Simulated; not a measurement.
**Taking charge from the 2p level of O⁺ in fractions**

Aim: follow energy and eigenvalue as charge leaves the 2p level of O⁺ bit by bit, and test Janak's theorem, Slater's transition state and the straight-line condition.

The numbers are computed with a radial shooting solver on a logarithmic mesh, Libxc functionals (non-relativistic Kohn-Sham, PBE, spin-unpolarised, spherical densities, point nucleus), except any that are marked as measured or tabulated.

### Step 1. Starting point

| Item | Value |
| --- | --- |
| element | oxygen (Z = 8) |
| charge | +1 |
| electrons | 7 |
| configuration | [He] 2s2 2p3 |

The outer shells:

O⁺
```
[He] core
2s [↑↓]
2p [↑ ][↑ ][↑ ]
```

### Step 2. Start: [He] 2s2 2p3

Settings of this run:

```text
Z 8
configuration [He] 2s2 2p3
relativity non-relativistic
functional pbe,pbe
spin unpolarised
nucleus point
```

### Step 3. 0.1 electron removed from 2p

Settings of this run:

```text
Z 8
configuration [He] 2s2 2p2.9
relativity non-relativistic
functional pbe,pbe
spin unpolarised
nucleus point
```

### Step 4. 0.2 electron removed from 2p

Settings of this run:

```text
Z 8
configuration [He] 2s2 2p2.8
relativity non-relativistic
functional pbe,pbe
spin unpolarised
nucleus point
```

### Step 5. 0.3 electron removed from 2p

Settings of this run:

```text
Z 8
configuration [He] 2s2 2p2.7
relativity non-relativistic
functional pbe,pbe
spin unpolarised
nucleus point
```

### Step 6. 0.4 electron removed from 2p

Settings of this run:

```text
Z 8
configuration [He] 2s2 2p2.6
relativity non-relativistic
functional pbe,pbe
spin unpolarised
nucleus point
```

### Step 7. 0.5 electron removed from 2p

Settings of this run:

```text
Z 8
configuration [He] 2s2 2p2.5
relativity non-relativistic
functional pbe,pbe
spin unpolarised
nucleus point
```

### Step 8. 0.6 electron removed from 2p

Settings of this run:

```text
Z 8
configuration [He] 2s2 2p2.4
relativity non-relativistic
functional pbe,pbe
spin unpolarised
nucleus point
```

### Step 9. 0.7 electron removed from 2p

Settings of this run:

```text
Z 8
configuration [He] 2s2 2p2.3
relativity non-relativistic
functional pbe,pbe
spin unpolarised
nucleus point
```

### Step 10. 0.8 electron removed from 2p

Settings of this run:

```text
Z 8
configuration [He] 2s2 2p2.2
relativity non-relativistic
functional pbe,pbe
spin unpolarised
nucleus point
```

### Step 11. 0.9 electron removed from 2p

Settings of this run:

```text
Z 8
configuration [He] 2s2 2p2.1
relativity non-relativistic
functional pbe,pbe
spin unpolarised
nucleus point
```

### Step 12. 1 electron removed from 2p

Settings of this run:

```text
Z 8
configuration [He] 2s2 2p2
relativity non-relativistic
functional pbe,pbe
spin unpolarised
nucleus point
```

**Question.** What will these runs give? Wanted: for each run, removed; E − E(0); eigenvalue; E minus straight line.

**Answer**, as computed:

```csv
removed (e),E − E(0) (eV),eigenvalue (eV),E minus straight line (eV)
0,0.000,-24.457,0.000
0.1,2.532,-26.194,-0.827
0.2,5.240,-27.964,-1.479
0.3,8.126,-29.765,-1.952
0.4,11.194,-31.599,-2.243
0.5,14.447,-33.464,-2.350
0.6,17.888,-35.360,-2.268
0.7,21.520,-37.287,-1.995
0.8,25.346,-39.244,-1.528
0.9,29.370,-41.230,-0.864
1,33.593,-43.246,0.000
```

**Reading.** Removing the whole electron costs 33.593 eV, against 24.457 eV from minus the starting eigenvalue. Slater's transition state, half an electron removed, gives 33.464 eV. The trapezoid integral of minus the eigenvalue gives 33.596 eV over the range, against 33.593 eV from the energies (Janak's theorem). The eigenvalue moves by 18.8 eV per electron. E bends below the straight line by 2.35 eV at 0.5 electron removed: the delocalisation error of the functional. NIST lists 35.121 eV (measured) for the ionisation energy of O⁺.

**Sources of the measured values.**

From NIST: ionisation energy of O⁺ 35.1211 eV.

Cost: 11 timed runs behind this took 0.03 to 0.04 s of wall time each (median 0.03 s), on one thread (processor not recorded).
